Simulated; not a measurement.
# MgO: from the start to rest

The start is MgO, a database entry, slightly rescaled. Where does it settle when we relax cell and atoms, and what is it like there?

The COD cell was measured well above room temperature, so it is larger than a cold one.

Program: an electronic-structure code. Level of theory: DFT, PBE, no spin polarisation, plane waves, PAW. These are calculated values, not measurements.

## (1) Geometry

The structure is cubic, space group Fm-3m (No. 225). The conventional cell has a = 4.310 Å, b = 4.310 Å, c = 4.310 Å, α = 90.00°, β = 90.00°, γ = 90.00°. Mg (site symmetry m-3m) has 6 O at 2.16 Å as nearest neighbours. O (site symmetry m-3m) is surrounded by 6 Mg at 2.16 Å.

Its coordinates follow in the input file.

It starts from an earlier solution of the starting cell (checkpoint.read).

## (2) The relaxation

input.yaml

```yaml
crystal:
  lattice:
    - [0.0, 2.15503716, 2.15503716]
    - [2.15503716, 0.0, 2.15503716]
    - [2.15503716, 2.15503716, 0.0]
  atoms:
    - { symbol: Mg, position: [0.0, 0.0, 0.0] }
    - { symbol: O, position: [0.5, 0.5, 0.5] }
  symmetry: { tolerance: 0.0003 }
kpoints:
  mp_grid: { grid: [10, 10, 10], shift: [0, 0, 0] }
magnetization:
  spin_polarized: false
scf:
  occupations: { method: fermi_dirac }
  lower_state_search: "off"
hamiltonian:
  pseudopotentials: { kind: paw }
  xc: pbe
basis:
  ecutwfc: 420
  fft_grid_basis: typed
relax:
  max_steps: 40
  cell: { p_target: 0.0 }
  f_tol: 0.03
output:
  forces: true
  stress: true
  eigenvalues: true
  bader: true
  populations: true
  elf: true
  write_potential: true
  volumetric_format: npy
  dos:
    e_range: [-12, 8]
    de: 0.05
    projected: { site_lists: { Mg: [Mg], O: [O] } }
  write_density: true
checkpoint:
  read: saved_state
```

Launch:

```console
$ dft run input.yaml --threads 2 --pin off --max-ram 2560MiB --backend cpu --events-out ev --progress --plain --runs-dir out
```

Q: Predict the outcome of this session. Wanted: moves; energy gained; largest move; cell; volume; pressure at the end; gap; Bader charges.

**Answer**, as computed:

```
                                      quantity                                                                      value
                                         moves                                                                          4
                                 energy gained                                                               7.9 meV/atom
                                  largest move                                                                     0.00 Å
          space group (0.01 Å), before / after                                                              Fm-3m / Fm-3m
                                          cell  a = 3.008 Å, b = 3.008 Å, c = 3.008 Å, α = 60.00°, β = 60.00°, γ = 60.00°
                                        volume                                                      9.62 Å³/atom (-3.9 %)
                           pressure at the end                                                                  -0.01 GPa
formation energy (elements from separate runs)                                                              -2.69 eV/atom
                                    gap (mesh)                                                            4.46 eV, direct
                                 Bader charges                                                        Mg +1.72, O -1.72 e
```

In words: The volume shrank by 3.9 %, and the atoms end where they began within the cell; the energy fell by 7.9 meV per atom. The run held to 48 symmetry operations, so a lower structure without them is not ruled out. There is a gap of 4.46 eV, direct at the points sampled. Gaps from semilocal functionals tend to lie below the measured ones. Set against separate runs on the elements (Mg hcp, O2 molecule), it forms at -2.69 eV per atom, so it is bound against them, though other compounds may compete. Mg loses most charge (+1.72 e on average) and O gains most (-1.72 e).

Measured lattice constant a of MgO: 4.21322 Å (powder; “Study on Pyrolysis Characteristics of Phosphate Tailings under H2O Atmosphere”, 2024, pmc:11084758). This calculation gives 4.254 Å (+1.0 %). 4 values of this kind are on record (4.2118 to 4.21322 Å); this one was drawn at random among those near their median, those with a stated uncertainty first. The calculation has no thermal expansion or zero-point motion, which count for tenths of a per cent.

**Sources of the measured values.**

“Study on Pyrolysis Characteristics of Phosphate Tailings under H2O Atmosphere”, 2024, pmc:11084758 reports, for a powder of MgO: lattice constant a 4.21322 ± 0.00005 Å.

Time and hardware: the run behind this (2 atoms in its input) took 8.2 s (wall time) on 2 threads of Arm Neoverse V1, with a peak memory of 0.28 GiB. The host was shared, so the time is rough. The program was a development build.
